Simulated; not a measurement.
# Cu (P2/m): check of PAW against all-electron LAPW in Python

How well does PAW follow the all-electron answer for Cu (P2/m)? Aim: a check of PAW against all-electron LAPW, for Cu (P2/m), run from a script.

Computed with the Python package of the program. The levels of theory stand in the script.

### Step 1. The structure

Symmetry: P2/m, No. 10, monoclinic system. The conventional cell has a = 11.570 Å, b = 2.238 Å, c = 22.224 Å, α = 90.00°, β = 101.93°, γ = 90.00°. Cu (site symmetry 2/m) is surrounded by 2 Cu at 2.24 Å.

The script holds or builds the structure itself.

### Step 2. Script

Contents of paw_lapw_cu.py:

```python
"""Checking the PAW result for Cu with LAPW."""

import dft as az
import numpy as np


def count_gap(report):
    # lowest empty less highest filled band, counting bands; zero where they overlap
    return max(report.get("gap_by_band_count_ev") or 0.0, 0.0)

cu = (
    az.Lattice.of((11.570254, 0.0, 0.0), (0.0, 2.238212, 0.0), (-4.595624, 0.0, 21.743388))
    .atom("Cu", (0.5, 0.5, 0.5))
)

calc = (
    cu.calculation()
    .occupations(az.OccupationsMethod.FERMI_DIRAC, width=50 * az.meV)  # smearing steadies the SCF of a metal
    .functional("PBEsol")
    .kpoints(length=32)
    .stress()
    .forces()
    .band_table()
)
variants = {
    "PAW": calc.pseudopotentials("paw"),
    "LAPW": calc.pseudopotentials("all_electron", lapw=True),
}
# totals differ by the cores that each treatment holds, so compare what does not depend on them
rows = []
for label, variant in variants.items():
    summary = variant.run().report
    levels = np.array(summary["eigenvalues_ev"][0]) - summary["fermi_energy_ev"]
    print(label, "levels at the first k-point near E_F:", np.round(levels[np.abs(levels) < 5], 3))
    rows.append((label, summary["n_electrons"], np.trace(summary["stress_gpa"]) / 3, count_gap(summary)))
print("     treatment  electrons in bands           P GPa  gap by band count eV")
for row in rows:
    print(f"{str(row[0]):>14s}  {row[1]:18.1f}  {row[2]:14.3f}  {row[3]:20.3f}")
```

### Step 3. The input behind the calls

The engine receives this input (first run):

```yaml
crystal:
  lattice:
    - [11.570254, 0.0, 0.0]
    - [0.0, 2.238212, 0.0]
    - [-4.595624, 0.0, 21.743388]
  atoms:
    - { symbol: Cu, position: [0.5, 0.5, 0.5] }
kpoints:
  mp_grid:
    grid: [3, 14, 1]
hamiltonian:
  xc: pbesol
  pseudopotentials:
    kind: paw
scf:
  occupations:
    method: fermi_dirac
    width: 0.05
output:
  forces: true
  stress: true
  eigenvalues: true
```

### Step 4. Launch

Launch:

```console
> python paw_lapw_cu.py
```

The log of the run:

```text
DeckWarning: basis.ecutwfc = 420 eV, auto-derived from the records' recommended cutoffs: set by Cu (normal level)
PAW levels at the first k-point near E_F: [-3.676 -1.278 -1.018 -1.018 -0.106 -0.106  2.767  2.774  4.905]
LAPW levels at the first k-point near E_F: [-3.673 -1.277 -1.035 -1.035 -0.106 -0.106  2.763  2.77   4.902]
     treatment  electrons in bands           P GPa  gap by band count eV
           PAW                19.0           0.028                 0.000
          LAPW                19.0           0.029                 0.000
```

(Warnings from the package without file and line.)

It took 68 s on 1 thread of AMD EPYC 7B13 (Zen 3), shared host; peak memory 1.8 GiB.

### Step 5. What changed from run to run

The engine's inputs for the other runs:

Run 2, against run 1:

```diff
@@ -14 +14,2 @@
-    kind: paw
+    kind: all_electron
+    lapw: {}
```

### Step 6. The runs side by side

One row for each of the 2 runs:

```
run    potentials  energy (eV/atom)  pressure (GPa)  SCF cycles  CPU time (s)
  1           paw        -6586.3691            0.03           7           5.9
  2  all_electron       -44995.4958            0.03           9            61
```

Energies are free energies F = E - TS of the smeared occupations. Totals under unlike functionals or potentials can't be compared directly.

### Step 7. Outcome

| quantity | value |
| --- | --- |
| runs compared | 2 |
| difference in pressure | 0.00 GPa |

PAW gives 0.028 GPa and LAPW 0.029 GPa, 0.000 GPa apart. They took 5.9 and 61.5 s of processor time. Caveats:
- The cell holds an odd number of electrons and is run without spin, so a magnetic state may lie lower.
- The cell holds layers, chains or clusters in vacuum, no bulk phase; its stress is averaged over the vacuum too and scales with the cell's height.
- The computed bands are complete only to about 5.3 eV above the Fermi level.
- This isn't the structure that Cu takes at ambient conditions.
- Pressure is positive in compression; the treatments may keep other shells as core, so totals and counts of electrons can differ.
